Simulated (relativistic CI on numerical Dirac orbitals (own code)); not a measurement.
# Pr XXXV (Pr³⁴⁺): levels and lines, part 2 of 2

What are the lowest levels and the strongest lines of Pr³⁴⁺? One CI run answers it; runs with one setting changed show what the result hangs on.

Calculated with an in-house relativistic CI code, version 2; Dirac-Coulomb-Breit CI, KLI orbitals optimised for each configuration. The steps go on from the part before.

### 3 Correlation estimate p86

Settings of the run:

```ini
atom Pr  Z=59  charge=34  electrons=25
nucleus A=141  rms_radius_fm=4.8919
hamiltonian dirac-coulomb  breit=on  qed=on  c_scale=1
orbitals kli  potential=per-configuration
slater_scale 1
correlation p86
mixing on
configurations
  [Ar] 3d7
  [Ne] 3s2 3p5 3d8
  [Ne] 3s2 3p4 3d9
  [Ne] 3s 3p6 3d8
  [Ne] 3p6 3d9
  [Ne] 3s 3p5 3d9
  [Ar] 3d6 4s
  [Ar] 3d6 4p
  [Ar] 3d6 4d
  [Ne] 3s2 3p4 3d8 4s
  [Ne] 3s2 3p4 3d8 4p
  [Ne] 3s2 3p5 3d7 4s
  [Ar] 3d6 4f
  [Ne] 3s2 3p5 3d7 4p
  [Ar] 3d5 4s2
  [Ne] 3s 3p6 3d7 4s
end
```

Main fields:

```text
{
  "status": "converged",
  "levels [i, E_cm, J2, conf, term, w_term, w_jj]": [
    [0, 0, 9, "3s2 3p6 3d7", "4F", 0.701, 0.945],
    [1, 73182.617, 3, "3s2 3p6 3d7", "2P", 0.4882, 0.9675],
    [2, 101191.85, 5, "3s2 3p6 3d7", "2D", 0.4644, 0.8725],
    [3, 160772.39, 7, "3s2 3p6 3d7", "4F", 0.9059, 0.9703],
    [4, 212917.06, 9, "3s2 3p6 3d7", "2G", 0.4096, 0.9277],
    [5, 216255.89, 3, "3s2 3p6 3d7", "4F", 0.4108, 0.9604],
    [6, 226930.29, 5, "3s2 3p6 3d7", "4P", 0.6176, 0.8999],
    [7, 241991.18, 1, "3s2 3p6 3d7", "4P", 0.5376, 0.9927],
    [8, 262434.02, 11, "3s2 3p6 3d7", "2H", 0.9999, 0.9999],
    [9, 287208.72, 7, "3s2 3p6 3d7", "2G", 0.6289, 0.89],
    [10, 333481.69, 5, "3s2 3p6 3d7", "2F", 0.7391, 0.9121],
    [11, 375651.13, 5, "3s2 3p6 3d7", "4F", 0.4668, 0.92],
    "... 188 more rows left out ..."
  ],
  "n_levels_all": 2750,
  "total_energy [Ha]": -8479.1864408,
  "configurations [conf, odd, states, E_av_cm, breit_Ha, qed_Ha, corr_Ha]": [
    ["3s2 3p6 3d7", 0, 120, 297293, 7.433, 5.208, -1.817],
    ["3s2 3p5 3d8", 1, 270, 2.79684e+06, 7.375, 5.202, -1.809],
    ["3s2 3p4 3d9", 0, 150, 5.34456e+06, 7.32, 5.196, -1.802],
    ["3s 3p6 3d8", 0, 90, 4.67691e+06, 7.397, 5.142, -1.803],
    ["3p6 3d9", 0, 10, 9.12158e+06, 7.364, 5.076, -1.79],
    ["3s 3p5 3d9", 1, 120, 7.16548e+06, 7.341, 5.136, -1.796],
    ["3s2 3p6 3d6 4s", 0, 420, 7.75682e+06, 7.416, 5.233, -1.751],
    ["3s2 3p6 3d6 4p", 1, 1260, 8.44945e+06, 7.423, 5.212, -1.748],
    ["3s2 3p6 3d6 4d", 0, 2100, 9.36531e+06, 7.401, 5.211, -1.746],
    ["3s2 3p4 3d8 4s", 0, 1350, 1.26922e+07, 7.299, 5.221, -1.734],
    ["3s2 3p4 3d8 4p", 1, 4050, 1.33879e+07, 7.306, 5.201, -1.731],
    ["3s2 3p5 3d7 4s", 1, 1440, 1.02001e+07, 7.357, 5.227, -1.742],
    ["3s2 3p6 3d6 4f", 1, 2940, 1.01957e+07, 7.389, 5.211, -1.767],
    ["3s2 3p5 3d7 4p", 0, 4320, 1.08943e+07, 7.363, 5.207, -1.739],
    "... 2 more rows left out ..."
  ],
  "ionisation_energy [eV]": 2305.52
}
```

It took 1 s on 1 thread, shared host.

How the levels moved (cm⁻¹, from the main run's lowest level):

| level | main run | shift |
| --- | --- | --- |
| 3d7 [3d5/2^3] J=3/2 | 73177 | +5.6 |
| 3d7 [3d5/2^3] J=5/2 | 101186 | +5.4 |
| 3d7 4F7/2 | 160773 | -0.2 |
| 3d7 [3d3/2^3 3d5/2^4] J=9/2 | 212918 | -1.0 |
| 3d7 [3d3/2^3 3d5/2^4] J=3/2 | 216253 | +2.8 |
| 3d7 [3d3/2^3 3d5/2^4] J=5/2 | 226928 | +2.1 |
| 3d7 [3d3/2^3 3d5/2^4] J=1/2 | 241986 | +5.0 |
| 3d7 2H11/2 | 262437 | -2.6 |
| 3d7 [3d3/2^3 3d5/2^4] J=7/2 (ii) | 287208 | +1.1 |
| 3d7 2F5/2 | 333478 | +3.7 |
| 3d7 [3d3/2^2 3d5/2^5] J=5/2 | 375649 | +2.5 |
| 3d7 [3d3/2^2 3d5/2^5] J=3/2 | 384912 | +2.7 |

### 4 The first configuration alone

Settings of the run:

```ini
atom Pr  Z=59  charge=34  electrons=25
nucleus A=141  rms_radius_fm=4.8919
hamiltonian dirac-coulomb  breit=on  qed=on  c_scale=1
orbitals kli  potential=per-configuration
slater_scale 1
correlation none
mixing on
configurations
  [Ar] 3d7
end
```

Main fields:

```text
{
  "status": "converged",
  "levels [i, E_cm, J2, conf, term, w_term, w_jj]": [
    [0, 0, 9, "3d7", "4F", 0.7023, 0.9455],
    [1, 81372.634, 3, "3d7", "2P", 0.4785, 0.9688],
    [2, 108707.22, 5, "3d7", "2D", 0.4501, 0.8637],
    [3, 160569.88, 7, "3d7", "4F", 0.9073, 0.9703],
    [4, 212058.86, 9, "3d7", "2G", 0.4045, 0.9301],
    [5, 220055.48, 3, "3d7", "4F", 0.4194, 0.9569],
    [6, 229606.63, 5, "3d7", "4P", 0.6211, 0.8934],
    [7, 249209.2, 1, "3d7", "4P", 0.5585, 0.9916],
    [8, 259326.11, 11, "3d7", "2H", 1, 1],
    [9, 289388.98, 7, "3d7", "2G", 0.6401, 0.8835],
    [10, 338962.86, 5, "3d7", "2F", 0.747, 0.91],
    [11, 379891.53, 5, "3d7", "2D", 0.4654, 0.9097],
    "... 7 more rows left out ..."
  ],
  "n_levels_all": 19,
  "total_energy [Ha]": -8477.3501219,
  "configurations [conf, odd, states, E_av_cm, breit_Ha, qed_Ha, corr_Ha]": [
    ["3d7", 0, 120, 293113, 7.433, 5.208, "-"]
  ]
}
```

It took 0.04 s on 1 thread, shared host.

Shifts of the excitation energies against the main run, counted from its lowest level (cm⁻¹): (levels that can't be paired are left out)

| level | main run | shift |
| --- | --- | --- |
| 3d7 [3d5/2^3] J=3/2 | 73177 | +8195.6 |
| 3d7 [3d5/2^3] J=5/2 | 101186 | +7520.8 |
| 3d7 4F7/2 | 160773 | -202.7 |
| 3d7 [3d3/2^3 3d5/2^4] J=9/2 | 212918 | -859.2 |
| 3d7 [3d3/2^3 3d5/2^4] J=3/2 | 216253 | +3802.4 |
| 3d7 [3d3/2^3 3d5/2^4] J=5/2 | 226928 | +2678.4 |
| 3d7 [3d3/2^3 3d5/2^4] J=1/2 | 241986 | +7223.0 |
| 3d7 2H11/2 | 262437 | -3110.6 |
| 3d7 [3d3/2^3 3d5/2^4] J=7/2 (ii) | 287208 | +2181.4 |
| 3d7 2F5/2 | 333478 | +5484.8 |
| 3d7 [3d3/2^2 3d5/2^5] J=3/2 | 384912 | +3807.7 |

### 5 One common potential

Settings of the run:

```ini
atom Pr  Z=59  charge=34  electrons=25
nucleus A=141  rms_radius_fm=4.8919
hamiltonian dirac-coulomb  breit=on  qed=on  c_scale=1
orbitals kli  potential=mean
slater_scale 1
correlation none
mixing on
configurations
  [Ar] 3d7
  [Ne] 3s2 3p5 3d8
  [Ne] 3s2 3p4 3d9
  [Ne] 3s 3p6 3d8
  [Ne] 3p6 3d9
  [Ne] 3s 3p5 3d9
  [Ar] 3d6 4s
  [Ar] 3d6 4p
  [Ar] 3d6 4d
  [Ne] 3s2 3p4 3d8 4s
  [Ne] 3s2 3p4 3d8 4p
  [Ne] 3s2 3p5 3d7 4s
  [Ar] 3d6 4f
  [Ne] 3s2 3p5 3d7 4p
  [Ar] 3d5 4s2
  [Ne] 3s 3p6 3d7 4s
end
```

Main fields:

```text
{
  "status": "converged",
  "levels [i, E_cm, J2, conf, term, w_term, w_jj]": [
    [0, 0, 9, "3s2 3p6 3d7", "4F", 0.7008, 0.9451],
    [1, 73150.691, 3, "3s2 3p6 3d7", "2P", 0.4882, 0.9676],
    [2, 101173.25, 5, "3s2 3p6 3d7", "2D", 0.4644, 0.8727],
    [3, 160848.79, 7, "3s2 3p6 3d7", "4F", 0.9058, 0.9703],
    [4, 212969.04, 9, "3s2 3p6 3d7", "2G", 0.4095, 0.9278],
    [5, 216315.32, 3, "3s2 3p6 3d7", "4F", 0.4107, 0.9605],
    [6, 226990.67, 5, "3s2 3p6 3d7", "4P", 0.6176, 0.9],
    [7, 242036.67, 1, "3s2 3p6 3d7", "4P", 0.5375, 0.9927],
    [8, 262478.95, 11, "3s2 3p6 3d7", "2H", 0.9999, 0.9999],
    [9, 287254.1, 7, "3s2 3p6 3d7", "2G", 0.6287, 0.8901],
    [10, 333488.36, 5, "3s2 3p6 3d7", "2F", 0.739, 0.9122],
    [11, 375774.7, 5, "3s2 3p6 3d7", "4F", 0.4671, 0.9201],
    [12, 385031.01, 3, "3s2 3p6 3d7", "4F", 0.3592, 0.8218],
    [13, 424087.22, 1, "3s2 3p6 3d7", "2P", 0.5368, 0.9928],
    [14, 428006.82, 9, "3s2 3p6 3d7", "2H", 0.6443, 0.9803],
    [15, 430755.59, 3, "3s2 3p6 3d7", "2D", 0.7354, 0.8038],
    "... 184 more rows left out ..."
  ],
  "n_levels_all": 2750,
  "total_energy [Ha]": -8477.3664412,
  "configurations [conf, odd, states, E_av_cm, breit_Ha, qed_Ha, corr_Ha]": [
    ["3s2 3p6 3d7", 0, 120, 297273, 7.431, 5.208, "-"],
    ["3s2 3p5 3d8", 1, 270, 2.79438e+06, 7.375, 5.202, "-"],
    ["3s2 3p4 3d9", 0, 150, 5.34132e+06, 7.322, 5.196, "-"],
    ["3s 3p6 3d8", 0, 90, 4.67383e+06, 7.4, 5.142, "-"],
    ["3p6 3d9", 0, 10, 9.11824e+06, 7.372, 5.076, "-"],
    ["3s 3p5 3d9", 1, 120, 7.16202e+06, 7.346, 5.136, "-"],
    ["3s2 3p6 3d6 4s", 0, 420, 7.75831e+06, 7.392, 5.231, "-"],
    ["3s2 3p6 3d6 4p", 1, 1260, 8.4503e+06, 7.399, 5.21, "-"],
    ["3s2 3p6 3d6 4d", 0, 2100, 9.36475e+06, 7.378, 5.208, "-"],
    ["3s2 3p4 3d8 4s", 0, 1350, 1.26793e+07, 7.278, 5.218, "-"],
    ["3s2 3p4 3d8 4p", 1, 4050, 1.33747e+07, 7.286, 5.198, "-"],
    ["3s2 3p5 3d7 4s", 1, 1440, 1.01939e+07, 7.334, 5.224, "-"],
    ["3s2 3p6 3d6 4f", 1, 2940, 1.02012e+07, 7.363, 5.208, "-"],
    ["3s2 3p5 3d7 4p", 0, 4320, 1.08876e+07, 7.341, 5.204, "-"],
    "... 2 more rows left out ..."
  ]
}
```

It took 0.86 s on 1 thread, shared host.

Shifts of the excitation energies against the main run, counted from its lowest level (cm⁻¹):

| level | main run | shift |
| --- | --- | --- |
| 3d7 [3d5/2^3] J=3/2 | 73177 | -26.4 |
| 3d7 [3d5/2^3] J=5/2 | 101186 | -13.2 |
| 3d7 4F7/2 | 160773 | +76.2 |
| 3d7 [3d3/2^3 3d5/2^4] J=9/2 | 212918 | +50.9 |
| 3d7 [3d3/2^3 3d5/2^4] J=3/2 | 216253 | +62.2 |
| 3d7 [3d3/2^3 3d5/2^4] J=5/2 | 226928 | +62.4 |
| 3d7 [3d3/2^3 3d5/2^4] J=1/2 | 241986 | +50.4 |
| 3d7 2H11/2 | 262437 | +42.3 |
| 3d7 [3d3/2^3 3d5/2^4] J=7/2 (ii) | 287208 | +46.5 |
| 3d7 2F5/2 | 333478 | +10.3 |
| 3d7 [3d3/2^2 3d5/2^5] J=5/2 | 375649 | +126.1 |
| 3d7 [3d3/2^2 3d5/2^5] J=3/2 | 384912 | +118.9 |

### 6 The runs side by side

What follows sums up all 2 parts.

| run | time | mean size of shift, levels followed (cm⁻¹) | lowest level | ionisation energy (eV) |
| --- | --- | --- | --- | --- |
| main run | 1 s | 0 | 3d7 [3d5/2^3] J=9/2 | 2303.5 |
| correlation estimate p86 | 1 s | 2.9 | 3d7 [3d5/2^3] J=9/2 | 2305.5 |
| the first configuration alone | 0.04 s | 4097 | 3d7 [3d5/2^3] J=9/2 | - |
| one common potential | 0.86 s | 57.2 | 3d7 [3d5/2^3] J=9/2 | - |

The tabulated theoretical ionisation energy (NIST) is 2304 eV.

### 7 Results

| quantity | value |
| --- | --- |
| lowest level | 3d7 [3d5/2^3] J=9/2 |
| first excitation | 3d7 [3d5/2^3] J=3/2, 73177 cm⁻¹ |
| lowest level of the other parity | 3p5 3d8 4G°11/2, 268.09 eV |
| levels in the model | 2750 |
| fastest E1 line (by rate) to the lowest level among the lowest 200 of 2750 levels | 1.245 nm, from 3d6 4p [3d3/2^3 3d5/2^3 4p1/2] J=7/2° (ii) |
| ionisation energy | 2303.5 eV |
| ionisation energy, tabulated theoretical (NIST) | 2304 eV |

In words: The lowest level is 3d7 [3d5/2^3] J=9/2, 70 % pure in LS and 95 % in jj coupling; over the low levels the means are 59 and 94 %, so jj coupling describes them better. The ionisation energy agrees with the tabulated theoretical value within its uncertainty of 5 eV. Of the changes tried, the run «the first configuration alone» moves the low levels most, by 4097 cm⁻¹ on average. Lifetimes count radiative decay inside the model alone.
